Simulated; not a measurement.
# GaH₂ (doublet): one geometry, many settings at distance Ga1–H2 = 1.593 Å

Aim: run GaH₂ (doublet) at one geometry under a spread of methods and options, and see what each costs and gives.

Computed with an electronic-structure code, Gaussian basis. Level: the settings change from run to run.

17 further runs of the same task are left out: 5 for a known fault of the program, 10 that didn't finish, 2 set aside as unsound or not needed.

### Step 1. The system

The geometry derives from a PBE0/def2-TZVP stationary point (not a proven minimum). One bond is set to the value named and the two fragments are kept rigid. No spin-orbit coupling is included. The filled d shell of Ga may be among the frozen orbitals whatever the setting's name suggests; the logs give the count.

3 atoms, charge 0, spin multiplicity 2.

Atoms are counted from 1 here; the program's logs count them from 0.

Bond lengths: Ga1–H2 1.593 Å, Ga1–H3 1.593 Å. Angles: H2–Ga1–H3 120.5°.

### Step 2. MP2 on UHF/aug-cc-pVDZ

The input, in.yaml:

```yaml
crystal:
  periodic: [false, false, false]
  atoms:
    - {symbol: Ga, position_ang: [0.000000, -0.022229, 0.000000]}
    - {symbol: H, position_ang: [0.000000, 0.768845, -1.383112]}
    - {symbol: H, position_ang: [0.000000, 0.768845, 1.383112]}
basis:
  gaussian: {orbitals: aug-cc-pVDZ}
magnetization: {spin_polarized: true, initial_magnetization: 1}
correlation: {method: mp2, electrons: outside_noble_gas}
scf: {lower_state_search: full}
```

Launch:

```
dft run in.yaml --threads 1 --pin off --events-out ev --progress --plain --max-ram 2393MiB
```

Output:

```text
Functional definition: HF
  name "HF"
  cite "Fock, Z. Phys. 61, 126 (1930) doi:10.1007/BF01340294"
  parent pbe
  exchange = exact_x
  correlation = 0
576 factors; integrals over basis functions are off by at most 4.2e-4 eV
mean field evaluation 1: about -52362.9344 eV, gradient 6.1e0 eV
mean field evaluation 2: about -52362.9354 eV, gradient 6.1e0 eV
mean field evaluation 4: about -52363.6000 eV, gradient 7.0e-1 eV
mean field evaluation 8: about -52363.6143 eV, gradient 4.9e-3 eV
mean field evaluation 16: about -52363.5981 eV, gradient 8.6e-1 eV
mean field evaluation 32: about -52363.6143 eV, gradient 6.4e-4 eV
mean field -52363.61427889 eV, -1924.3273314167 hartree, gradient 3.6e-6 eV, S^2 0.755583; 2 other end points of the search recorded, 0 dependent functions left out
14 core orbitals not correlated: weight in the atoms' cores, before any rotation towards them, 0.999 or more for the frozen orbitals, at most 0.001 for the correlated occupied ones
reference -52363.61427889 eV, -1924.3273314167 hartree; 3, 2 occupied and 37, 38 virtual orbitals, 576 factors
second order -1.57604023 eV of doubles, -0.00000000 eV of singles
Total energy: -52365.19031912 eV, -1924.3852498270 hartree
```

Run time: 0.69 s. Hardware: 1 thread of AMD EPYC 9R45, shared host.

From the report: ⟨S²⟩ of the determinant 0.756 (pure doublet: 0.75).

### Step 3. BCCD(T) on UHF/def2-mTZVP

in.yaml, as its differences from that of step 2:

```diff
@@ -7,5 +7,4 @@
 basis:
-  gaussian: {orbitals: aug-cc-pVDZ}
+  gaussian: {orbitals: def2-mTZVP}
 magnetization: {spin_polarized: true, initial_magnetization: 1}
-correlation: {method: mp2, electrons: outside_noble_gas}
-scf: {lower_state_search: full}
+correlation: {method: bccd_t, electrons: outside_noble_gas, diis_vectors: 12}
```

Same command.

Output:

```text
Functional definition: HF
  name "HF"
  cite "Fock, Z. Phys. 61, 126 (1930) doi:10.1007/BF01340294"
  parent pbe
  exchange = exact_x
  correlation = 0
403 factors; integrals over basis functions are off by at most 5.3e-4 eV
mean field evaluation 1: about -52363.7772 eV, gradient 6.5e0 eV
mean field evaluation 2: about -52363.7781 eV, gradient 6.5e0 eV
mean field evaluation 4: about -52364.3672 eV, gradient 1.9e0 eV
mean field evaluation 8: about -52364.3984 eV, gradient 4.3e-4 eV
mean field evaluation 16: about -52364.3663 eV, gradient 1.9e0 eV
mean field evaluation 32: about -52362.3557 eV, gradient 3.3e0 eV
mean field -52364.39842359 eV, -1924.3561482029 hartree, gradient 6.7e-7 eV, S^2 0.754513; 1 other end points of the search recorded, 0 dependent functions left out
determinant -52364.39842359 eV, -1924.3561482029 hartree, with singles and doubles -52366.05766726 eV, -1924.4171242832 hartree
determinant -52362.46814662 eV, -1924.2852118328 hartree, with singles and doubles -52364.40955846 eV, -1924.3565574017 hartree
14 core orbitals not correlated: weight in the atoms' cores, before any rotation towards them, 0.999 or more for the frozen orbitals, at most 0.001 for the correlated occupied ones
reference -52364.39842359 eV, -1924.3561482029 hartree; 3, 2 occupied and 25, 26 virtual orbitals, 403 factors
second order -1.20028473 eV of doubles, -0.00000000 eV of singles
cycle   1  -1.64656776 eV  change   -6.5e-2 eV  update   1.5e-2
cycle   2  -1.65355939 eV  change   -7.0e-3 eV  update   5.4e-3
cycle   3  -1.65626927 eV  change   -2.7e-3 eV  update   1.6e-3
cycle   4  -1.65663577 eV  change   -3.7e-4 eV  update   4.2e-4
cycle   5  -1.65666872 eV  change   -3.3e-5 eV  update   1.4e-4
cycle   6  -1.65671743 eV  change   -4.9e-5 eV  update   5.8e-5
cycle   7  -1.65673333 eV  change   -1.6e-5 eV  update   1.9e-5
cycle   8  -1.65673058 eV  change    2.8e-6 eV  update   5.8e-6
perturbative correction -0.03318777 eV, -0.0012196280 hartree
Total energy: -52366.08834194 eV, -1924.4182515569 hartree
```

Wall time 0.75 s (1 thread of AMD EPYC 9R45, shared host).

From the report: ⟨S²⟩ of the determinant 0.755 (pure doublet: 0.75); correlation -1.6899 eV; largest double amplitude 0.05.

### Step 4. CCSD(T)/cc-pVTZ-DK

The input, in.yaml:

```yaml
crystal:
  periodic: [false, false, false]
  atoms:
    - {symbol: Ga, position_ang: [0.000000, -0.022229, 0.000000]}
    - {symbol: H, position_ang: [0.000000, 0.768845, -1.383112]}
    - {symbol: H, position_ang: [0.000000, 0.768845, 1.383112]}
basis:
  gaussian: {orbitals: cc-pVTZ-DK}
magnetization: {spin_polarized: false, initial_magnetization: 1}
hamiltonian: {xc: {name: PBE0}}
correlation: {method: ccsd_t, electrons: outside_noble_gas}
scf: {lower_state_search: off}
```

The command is unchanged.

Output:

```text
Functional definition: PBE0
  name "PBE0"
  cite "Adamo & Barone, J. Chem. Phys. 110, 6158 (1999) doi:10.1063/1.478522"
  cite "Perdew, Burke & Ernzerhof, Phys. Rev. Lett. 77, 3865 (1996) doi:10.1103/PhysRevLett.77.3865"
  parent pbe
  parameter a = 0.25
  parameter kappa = 0.804
  parameter beta = 0.06672455060314922
  exchange = (1 - a)*pbe_x(kappa = kappa, mu = beta*pi^2/3) + a*exact_x
  correlation = pbe_c(beta = beta)
these checks for a lower state are left out or cut short: stability, starts, cluster_reference, orbital_swaps, neighbouring_geometries, increment
434 factors; integrals over basis functions are off by at most 5.4e-4 eV
mean field evaluation 1: about -52918.8797 eV, gradient 1.6e1 eV
mean field evaluation 2: about -52918.8844 eV, gradient 1.6e1 eV
mean field evaluation 4: about -52919.4795 eV, gradient 1.6e0 eV
mean field evaluation 8: about -52919.4845 eV, gradient 4.0e-2 eV
mean field evaluation 16: about -52919.4845 eV, gradient 6.7e-6 eV
mean field -52919.48451734 eV, -1944.7551858974 hartree, gradient 3.3e-6 eV, S^2 0.750000; 0 other end points of the search recorded, 0 dependent functions left out
14 core orbitals not correlated: weight in the atoms' cores, before any rotation towards them, 0.998 or more for the frozen orbitals, at most 0.001 for the correlated occupied ones
reference -52879.94144685 eV, -1943.3020048601 hartree; 3, 2 occupied and 54, 55 virtual orbitals, 434 factors
second order -1.93643988 eV of doubles, -0.15105730 eV of singles
cycle   1  -2.40587598 eV  change   -3.2e-1 eV  update   4.5e-2
cycle   2  -2.53496285 eV  change   -1.3e-1 eV  update   1.5e-2
cycle   3  -2.53864759 eV  change   -3.7e-3 eV  update   3.2e-3
cycle   4  -2.53957860 eV  change   -9.3e-4 eV  update   1.2e-3
cycle   5  -2.53927215 eV  change    3.1e-4 eV  update   3.9e-4
cycle   6  -2.53923401 eV  change    3.8e-5 eV  update   1.1e-4
cycle   7  -2.53927289 eV  change   -3.9e-5 eV  update   3.8e-5
cycle   8  -2.53927290 eV  change   -1.3e-8 eV  update   1.3e-5
cycle   9  -2.53926970 eV  change    3.2e-6 eV  update   3.9e-6
perturbative correction -0.04730961 eV, -0.0017385961 hartree
Total energy: -52882.52802616 eV, -1943.3970598964 hartree
Relativity: scalar
Checks for a lower state left out: stability, starts, cluster_reference, orbital_swaps, neighbouring_geometries, increment
```

Run time: 1.3 s. Hardware: 1 thread of AMD EPYC 9R45, shared host.

From the report: correlation -2.5866 eV; T1 0.026; largest double amplitude 0.04. The orbitals are Kohn-Sham ones, so correlation energy and T1 don't compare with those on Hartree-Fock orbitals.

### Step 5. CCSD(T) on UHF/cc-pVTZ

The input, in.yaml:

```yaml
crystal:
  periodic: [false, false, false]
  atoms:
    - {symbol: Ga, position_ang: [0.000000, -0.022229, 0.000000]}
    - {symbol: H, position_ang: [0.000000, 0.768845, -1.383112]}
    - {symbol: H, position_ang: [0.000000, 0.768845, 1.383112]}
basis:
  gaussian: {orbitals: cc-pVTZ}
magnetization: {spin_polarized: true, initial_magnetization: 1}
correlation: {method: ccsd_t, electrons: outside_noble_gas, diis_vectors: 12}
output: {forces: true}
```

The command is unchanged.

Output:

```text
Functional definition: HF
  name "HF"
  cite "Fock, Z. Phys. 61, 126 (1930) doi:10.1007/BF01340294"
  parent pbe
  exchange = exact_x
  correlation = 0
436 factors; integrals over basis functions are off by at most 5.4e-4 eV
mean field evaluation 1: about -52364.9088 eV, gradient 6.4e0 eV
mean field evaluation 2: about -52364.9102 eV, gradient 6.4e0 eV
mean field evaluation 4: about -52365.5371 eV, gradient 1.3e0 eV
mean field evaluation 8: about -52365.5593 eV, gradient 2.8e-3 eV
mean field evaluation 16: about -52365.5571 eV, gradient 1.8e-1 eV
mean field evaluation 32: about -52363.6006 eV, gradient 1.4e0 eV
mean field -52365.55930989 eV, -1924.3988099877 hartree, gradient 4.8e-6 eV, S^2 0.755601; 1 other end points of the search recorded, 0 dependent functions left out
determinant -52365.55930989 eV, -1924.3988099877 hartree, with singles and doubles -52367.94513498 eV, -1924.4864874424 hartree
determinant -52363.64709193 eV, -1924.3285372736 hartree, with singles and doubles -52366.22924621 eV, -1924.4234296933 hartree
14 core orbitals not correlated: weight in the atoms' cores, before any rotation towards them, 0.999 or more for the frozen orbitals, at most 0.001 for the correlated occupied ones
reference -52365.55930989 eV, -1924.3988099877 hartree; 3, 2 occupied and 54, 55 virtual orbitals, 436 factors
second order -1.82001249 eV of doubles, -0.00000000 eV of singles
cycle   1  -2.30377950 eV  change   -1.7e-1 eV  update   1.7e-2
cycle   2  -2.30881112 eV  change   -5.0e-3 eV  update   5.0e-3
cycle   3  -2.31159841 eV  change   -2.8e-3 eV  update   2.0e-3
cycle   4  -2.31260785 eV  change   -1.0e-3 eV  update   5.6e-4
cycle   5  -2.31272864 eV  change   -1.2e-4 eV  update   1.8e-4
cycle   6  -2.31275748 eV  change   -2.9e-5 eV  update   7.5e-5
cycle   7  -2.31277826 eV  change   -2.1e-5 eV  update   2.5e-5
cycle   8  -2.31277797 eV  change    2.9e-7 eV  update   7.4e-6
cycle   9  -2.31277728 eV  change    6.9e-7 eV  update   2.4e-6
cycle  10  -2.31277729 eV  change   -1.5e-8 eV  update   8.7e-7
perturbative correction -0.04098671 eV, -0.0015062339 hartree
the calculation of the forces begins
Total energy: -52367.91307390 eV, -1924.4853092194 hartree
Atom 0 at     0.000000    -0.022229     0.000000 Å, force     0.000000    -0.188185    -0.000000 eV/Å
Atom 1 at     0.000000     0.768845    -1.383112 Å, force    -0.000000     0.094092    -0.147936 eV/Å
Atom 2 at     0.000000     0.768845     1.383112 Å, force    -0.000000     0.094092     0.147936 eV/Å
Dipole moment:    -0.000000    -0.053260    -0.000000 e Å
```

Wall time 3 s (1 thread of AMD EPYC 9R45, shared host); peak memory 0.25 GiB.

From the report: ⟨S²⟩ of the determinant 0.756 (pure doublet: 0.75); correlation -2.3538 eV; T1 0.013; largest double amplitude 0.04.

### Step 6. CCSDT(Q)/B on ROHF/cc-pVDZ

The input, in.yaml:

```yaml
crystal:
  periodic: [false, false, false]
  atoms:
    - {symbol: Ga, position_ang: [0.000000, -0.022229, 0.000000]}
    - {symbol: H, position_ang: [0.000000, 0.768845, -1.383112]}
    - {symbol: H, position_ang: [0.000000, 0.768845, 1.383112]}
basis:
  gaussian: {orbitals: cc-pVDZ}
magnetization: {spin_polarized: false, initial_magnetization: 1}
correlation: {method: ccsdt_q_b, electrons: outside_noble_gas}
output: {forces: true}
```

The command is unchanged.

Output:

```text
Functional definition: HF
  name "HF"
  cite "Fock, Z. Phys. 61, 126 (1930) doi:10.1007/BF01340294"
  parent pbe
  exchange = exact_x
  correlation = 0
706 factors; integrals over basis functions are off by at most 2.4e-7 eV
mean field evaluation 1: about -52363.0085 eV, gradient 6.8e0 eV
mean field evaluation 2: about -52363.0120 eV, gradient 6.8e0 eV
mean field evaluation 4: about -52363.5483 eV, gradient 5.9e-1 eV
mean field evaluation 8: about -52363.5520 eV, gradient 2.7e-4 eV
mean field evaluation 16: about -52363.5520 eV, gradient 8.6e-7 eV
mean field evaluation 32: about -52361.5466 eV, gradient 5.9e-4 eV
mean field -52363.55195339 eV, -1924.3250409969 hartree, gradient 8.6e-7 eV, S^2 0.750000; 1 other end points of the search recorded, 0 dependent functions left out
determinant -52363.55195339 eV, -1924.3250409969 hartree, with singles and doubles -52365.60304072 eV, -1924.4004170657 hartree
determinant -52361.54659446 eV, -1924.2513454154 hartree, with singles and doubles -52363.88055200 eV, -1924.3371167731 hartree
14 core orbitals not correlated: weight in the atoms' cores, before any rotation towards them, 0.999 or more for the frozen orbitals, at most 0.001 for the correlated occupied ones
reference -52363.55195339 eV, -1924.3250409969 hartree; 3, 2 occupied and 20, 21 virtual orbitals, 706 factors
second order -1.51475932 eV of doubles, -0.01830712 eV of singles
cycle   1  -1.89092137 eV  change   -3.6e-1 eV  update   5.1e-2
cycle   2  -2.07614683 eV  change   -1.9e-1 eV  update   2.3e-2
cycle   3  -2.09167017 eV  change   -1.6e-2 eV  update   7.9e-3
cycle   4  -2.09463840 eV  change   -3.0e-3 eV  update   2.6e-3
cycle   5  -2.09347200 eV  change    1.2e-3 eV  update   1.0e-3
cycle   6  -2.09346065 eV  change    1.1e-5 eV  update   3.7e-4
cycle   7  -2.09367948 eV  change   -2.2e-4 eV  update   1.2e-4
cycle   8  -2.09366594 eV  change    1.4e-5 eV  update   4.6e-5
cycle   9  -2.09363787 eV  change    2.8e-5 eV  update   1.6e-5
cycle  10  -2.09364637 eV  change   -8.5e-6 eV  update   4.9e-6
cycle  11  -2.09364633 eV  change    4.1e-8 eV  update   1.6e-6
cycle  12  -2.09364629 eV  change    4.2e-8 eV  update   6.8e-7
cycle  13  -2.09364584 eV  change    4.5e-7 eV  update   2.4e-7
perturbative correction -0.00035777 eV, -0.0000131478 hartree
the calculation of the forces begins
Total energy: -52365.64595701 eV, -1924.4019942103 hartree
Atom 0 at     0.000000    -0.022229     0.000000 Å, force    -0.000000    -0.179291    -0.000000 eV/Å
Atom 1 at     0.000000     0.768845    -1.383112 Å, force    -0.000000     0.089645    -0.142057 eV/Å
Atom 2 at     0.000000     0.768845     1.383112 Å, force     0.000000     0.089645     0.142057 eV/Å
Dipole moment:     0.000000    -0.053348    -0.000000 e Å
```

Run time: 7 s. Hardware: 1 thread of AMD EPYC 9R45, shared host.

From the report: correlation -2.0940 eV; T1 0.019; largest double amplitude 0.05.

### Step 7. All runs side by side

Where basis and cores are those of an earlier FCI/aug-cc-pVDZ run (-52365.7638 eV), and the state is the same kind, the miss against it is given.

```
                                level         correlated  functions  energy (eV)  from FCI (meV)    time
               MP2 on UHF/aug-cc-pVDZ  outside noble gas         54  -52365.1903           573.5  0.69 s
            BCCD(T) on UHF/def2-mTZVP  outside noble gas         42  -52366.0883                  0.75 s
CCSD(T)/cc-pVTZ-DK (on PBE0 orbitals)  outside noble gas         71  -52882.5280                   1.3 s
               CCSD(T) on UHF/cc-pVTZ  outside noble gas         71  -52367.9131                     3 s
           CCSDT(Q)/B on ROHF/cc-pVDZ  outside noble gas         37  -52365.6460                     7 s
```

### Step 8. What came out

```
quantity                            value
    runs                                5
quickest   MP2 on UHF/aug-cc-pVDZ, 0.69 s
 slowest  CCSDT(Q)/B on ROHF/cc-pVDZ, 7 s
```

In words: Total energies in different bases, with other cores or another treatment of relativity can't be set against each other. CCSDT(Q)/B on ROHF/cc-pVDZ took 10 times as long as MP2 on UHF/aug-cc-pVDZ; the jobs differ in more than the method.
